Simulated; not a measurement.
# Nb4C3: a trial structure relaxed, part 2 of 2

Aim: relax Nb4C3 from this start, structure listed in a database for this formula (R-3m, No. 166), and see where it ends.

DFT PBE, scalar-relativistic, plane waves, PAW.

### 4 Changed: xc revpbe

File input.yaml:

```yaml
crystal:
  lattice:
    - [1.5744187655, 0.9089910981, 10.2293629673]
    - [-1.5744187655, 0.9089910981, 10.2293629673]
    - [0.0, -1.8179821961, 10.2293629673]
  atoms:
    - { symbol: Nb, position: [0.3769728563, 0.3769728563, 0.3769728563] }
    - { symbol: Nb, position: [0.6230271437, 0.6230271437, 0.6230271437] }
    - { symbol: Nb, position: [0.1242679619, 0.1242679619, 0.1242679619] }
    - { symbol: Nb, position: [0.8757320381, 0.8757320381, 0.8757320381] }
    - { symbol: C, position: [0.2474184191, 0.2474184191, 0.2474184191] }
    - { symbol: C, position: [0.0, 0.0, 0.0] }
    - { symbol: C, position: [0.7525815809, 0.7525815809, 0.7525815809] }
basis:
  ecutwfc: 420
kpoints:
  mp_grid: { grid: [12, 12, 12] }
hamiltonian:
  xc: revpbe
scf:
  occupations: { method: gaussian, width: 0.1 }
output:
  forces: true
  eigenvalues: true
  stress: true
```

Started as:

```console
$ dft run input.yaml --threads 1 --pin off --max-ram 2560MiB --backend cpu --events-out ev --progress --plain --runs-dir out
```

The log of the run (excerpt; [...] marks lines left out):

```text
Warning: RAYON_NUM_THREADS=1 ignored (pool sized by the plan → 1); use --threads N
[...]
Pseudopotentials: kind: paw
Pseudopotential: Nb, paw, valence charge 13, recommended cutoff 420 eV (normal), Nb.paw
Pseudopotential: C, paw, valence charge 4, recommended cutoff 420 eV (normal), C.paw
Functional definition: revPBE
[...]
Crystal: 7 atoms, lattice volume = 87.837 Å³
Basis set: ecut = 420 eV, 1703 PW (Γ), FFT grids on a1−a3, a2−a3, a3, exchange–correlation on 48×48×144 points (8 copies of the dense FFT grid, shifted against one another)
Bands: 39, of which v1, the nominal top of the filled ones, is band 32 counted from 1 (31 counted from 0)
Symmetry: 12 space group operations
Space group: R-3m (ITA 166), of the structure as read, at distance tolerance 4.4e-5 Å
k-points: 189 of 1728
[...]
SCF iter   8: F=-18988.134893 eV  HF=-18988.134893 eV  |F-HF|=6.48e-9  |Δ(HF+E_count)|=   2.41e-8  Δρ=3.63e-6  dr2=1.33e-8  ethr=1.56e-10  ⟨swp⟩=8.1  Hψ=26656  notcnv=0
[...]
SCF converged after 8 iterations
Free energy (F): -18988.134893 eV
[...]
E sigma→0 (E₀):  -18988.126744 eV
Entropy (-TS):   -0.016299 eV (-2.328 meV/atom)
Fermi energy:    17.729275 eV
[...]
--- Forces (eV/Å), atoms counted from 1 ---
  atom   1  Nb     0.00000000    -0.00000000    -0.00511379
  atom   2  Nb     0.00000000     0.00000000     0.00511379
  atom   3  Nb     0.00000000     0.00000000     0.06380514
  atom   4  Nb     0.00000000    -0.00000000    -0.06380514
  atom   5  C      0.00000000    -0.00000000    -0.00040697
  atom   6  C      0.00000000     0.00000000     0.00000000
  atom   7  C      0.00000000     0.00000000     0.00040697
[...]
--- Stress (GPa, compression-positive) ---
        2.499925       0.000000       0.000000
        0.000000       2.499925      -0.000000
        0.000000      -0.000000       2.472307
  P = ⅓ Tr σ = 2.4907 GPa (24.907 kbar)
--- Band table (eV; the first three rows and the last of 189) ---
[...]
```

It took 29 s on 1 thread of Intel Xeon Platinum 8259CL at 2.50GHz (Skylake/Cascade Lake), shared host; peak memory 0.74 GiB.

```
    run     ending   energy change  pressure (GPa)  gap (eV)  force (eV/Å)  cycles   time
 step 3  converged               -             0.0      0.00          0.00       -  4 min
variant  converged  not comparable             2.5      0.00          0.06       8   29 s
```

Total energies don't compare across a change of functional; the pressure goes from 0.0 to 2.5 GPa and the largest force goes from 0.00 to 0.06 eV/Å. At this fixed cell a higher pressure means that this functional prefers a larger volume than the reference.

### 5 Results

This closing draws on all 2 parts. Changes of volume or cell count from the first structure of part 1.

Formation energies count from the elements, computed with the same settings in runs not shown here.

```
                          quantity                                                                        value
               cell (conventional)  a = 3.149 Å, b = 3.149 Å, c = 30.688 Å, α = 90.00°, β = 90.00°, γ = 120.00°
                       space group                                                               R-3m (No. 166)
                            volume                                                                12.55 Å³/atom
                   gap on the mesh                                                                 none (metal)
formation energy from the elements                                                               -0.546 eV/atom
```

In words: The space group stayed R-3m, and from the first guess the volume went from 12.70 to 12.55 Å³/atom. With -0.55 eV/atom it lies under the elements, which doesn't yet make it stable against other compounds of them.
